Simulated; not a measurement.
**FH3S3Si: a short trajectory**

Aim: follow FH3S3Si for 50 steps with a Langevin thermostat (500 K) and see how far bonds stretch and how energy moves between motion and potential.

Method: BLYP/6-31G* with D3(BJ) with three-body dispersion; program: unnamed code, Gaussian basis.

### Step 1. Structure used throughout

The structure was relaxed beforehand with PBE0-D4 in a triple-zeta def2 set.

8 atoms, charge 0, spin multiplicity 1.

Atoms are counted from 1 here; the program's logs count them from 0.

Bond lengths: F1–Si2 1.595 Å, Si2–S3 2.112 Å, Si2–S4 2.112 Å, Si2–S5 2.112 Å, S3–H6 1.346 Å, S4–H7 1.346 Å, S5–H8 1.346 Å. Angles: F1–Si2–S3 109.4°, F1–Si2–S4 109.5°, F1–Si2–S5 109.4°, S3–Si2–S4 109.5°, S3–Si2–S5 109.5°, S4–Si2–S5 109.5°, Si2–S3–H6 93.6°, Si2–S4–H7 93.6°, Si2–S5–H8 93.6°.

### Step 2. The run

Input file in.yaml:

```yaml
crystal:
  periodic: [false, false, false]
  atoms:
    - {symbol: F, position_ang: [-1.010693, 0.537273, 1.148004]}
    - {symbol: Si, position_ang: [-0.014095, 0.006004, 0.021897]}
    - {symbol: S, position_ang: [1.963443, 0.559943, 0.515952]}
    - {symbol: S, position_ang: [-0.539733, 0.854230, -1.839595]}
    - {symbol: S, position_ang: [-0.148661, -2.098503, -0.099466]}
    - {symbol: H, position_ang: [1.880256, 0.062762, 1.764177]}
    - {symbol: H, position_ang: [-0.547835, 2.111770, -1.358985]}
    - {symbol: H, position_ang: [-1.490483, -2.090679, -0.207685]}
basis:
  gaussian: {orbitals: "6-31G*"}
magnetization: {spin_polarized: true, initial_magnetization: 0}
hamiltonian: {xc: {name: BLYP}, dispersion: d3bjatm}
md: {timestep: 1 fs, n_steps: 50, ensemble: nvt_langevin, temperature: 500, initial_velocities: maxwell_boltzmann, friction: 0.01, seed: 939}
```

Started as:

```sh
dft run in.yaml --threads 4 --pin off --events-out ev --progress --plain --max-ram 10444MiB
```

The program printed, cut to the lines that bear on the results:

```text
Functional definition: BLYP
  name "BLYP"
  cite "Becke, Phys. Rev. A 38, 3098 (1988) doi:10.1103/PhysRevA.38.3098"
  cite "Lee, Yang & Parr, Phys. Rev. B 37, 785 (1988) doi:10.1103/PhysRevB.37.785"
[...]
1100 factors; their error is unknown
[...]
mean field -43150.63066715 eV, -1585.7564284700 hartree, gradient 6.7e-5 eV, S^2 0.000000; 0 other end points of the search recorded, 0 dependent functions left out
[...]
reference -43150.63103186 eV, -1585.7564418727 hartree; 37, 37 occupied and 60, 60 virtual orbitals, 1100 factors
md step     0: t =     0.00 fs  T =   437.5 K  F+E_penalty+E_count = -43151.27761874 eV  E_kin = 0.452410 eV  (28 SCF iters)
[...]
md step    12: t =    12.00 fs  T =   277.2 K  F+E_penalty+E_count = -43151.10569338 eV  E_kin = 0.286649 eV  (31 SCF iters, 3 dispersion substeps)
[...]
md step    24: t =    24.00 fs  T =   306.2 K  F+E_penalty+E_count = -43151.08855209 eV  E_kin = 0.316654 eV  (31 SCF iters, 3 dispersion substeps)
[...]
md step    36: t =    36.00 fs  T =   201.7 K  F+E_penalty+E_count = -43150.97537085 eV  E_kin = 0.208592 eV  (31 SCF iters, 3 dispersion substeps)
[...]
md step    48: t =    48.00 fs  T =   367.2 K  F+E_penalty+E_count = -43151.05818443 eV  E_kin = 0.379699 eV  (31 SCF iters, 3 dispersion substeps)
[...]
md step    49: t =    49.00 fs  T =   330.1 K  F+E_penalty+E_count = -43150.98208682 eV  E_kin = 0.341327 eV  (31 SCF iters, 3 dispersion substeps)
[...]
md step    50: t =    50.00 fs  T =   319.1 K  F+E_penalty+E_count = -43150.95000755 eV  E_kin = 0.329928 eV  (30 SCF iters, 3 dispersion substeps)
Total energy: -43150.95038049 eV, -1585.7681777183 hartree
Atom 0 at    -1.167867     0.650375     1.056037 Å, force     0.268139    -0.229427     0.238242 eV/Å
Atom 1 at    -0.074307     0.050337     0.002463 Å, force     0.319521    -1.113052    -0.255349 eV/Å
Atom 2 at     2.009970     0.613064     0.463297 Å, force    -0.527215    -0.204961     0.828408 eV/Å
Atom 3 at    -0.705676     0.908542    -1.885606 Å, force     1.102327    -3.109936    -1.339780 eV/Å
Atom 4 at    -0.095522    -2.229623    -0.138818 Å, force     0.342926     1.481538     0.246337 eV/Å
Atom 5 at     2.068702     0.260937     1.835854 Å, force    -0.238263     0.151392    -1.079908 eV/Å
Atom 6 at    -1.022963     1.993240    -1.335501 Å, force    -0.877375     3.022432     1.417979 eV/Å
Atom 7 at    -1.438846    -2.351022    -0.194336 Å, force    -0.390059     0.002015    -0.055928 eV/Å
Dipole moment:    -0.169893     0.115609     0.218614 e Å
```

Run time: 84 s. Hardware: 4 threads of Arm Neoverse V2, shared host.

### Step 3. The trajectory

Every 4 steps, with energies from the start:

```tsv
time (fs)	T (K)	potential (meV)	S4–H7 (Å)
0.0	438	0.0	1.346
4.0	320	175.8	1.497
8.0	350	81.2	1.382
12.0	277	171.9	1.283
16.0	210	182.4	1.455
20.0	329	78.4	1.413
24.0	306	189.1	1.265
28.0	341	180.9	1.446
32.0	266	242.9	1.459
36.0	202	302.2	1.286
40.0	291	236.1	1.378
44.0	214	317.2	1.478
48.0	367	219.4	1.310
```

Positions (Å) and forces (eV/Å) at 50.0 fs:

```xyz
8

F    -1.168    0.650    1.056    0.268   -0.229    0.238
Si   -0.074    0.050    0.002    0.320   -1.113   -0.255
S     2.010    0.613    0.463   -0.527   -0.205    0.828
S    -0.706    0.909   -1.886    1.102   -3.110   -1.340
S    -0.096   -2.230   -0.139    0.343    1.482    0.246
H     2.069    0.261    1.836   -0.238    0.151   -1.080
H    -1.023    1.993   -1.336   -0.877    3.022    1.418
H    -1.439   -2.351   -0.194   -0.390    0.002   -0.056
```

### Step 4. Summary of results

| quantity | value |
| --- | --- |
| length | 50 steps of 1.0 fs |
| temperature, first and last frame | 438, 319 K |
| temperature, second half | mean 287 K, from 174 to 429 K |
| swing of the potential | 344 meV |
| range of S4–H7 | 1.257 to 1.497 Å |

**Reading.** From 438 K at the start the temperature swings between 174 and 438 K: with 8 atoms it has no steady value yet; starting near a minimum, about half of the kinetic energy flows into the potential. The first value differs from the one set because the log counts other degrees of freedom than the draw of velocities did. S4–H7 swings most, by 0.24 Å; no bond breaks. A run of 50 fs gives no averages.
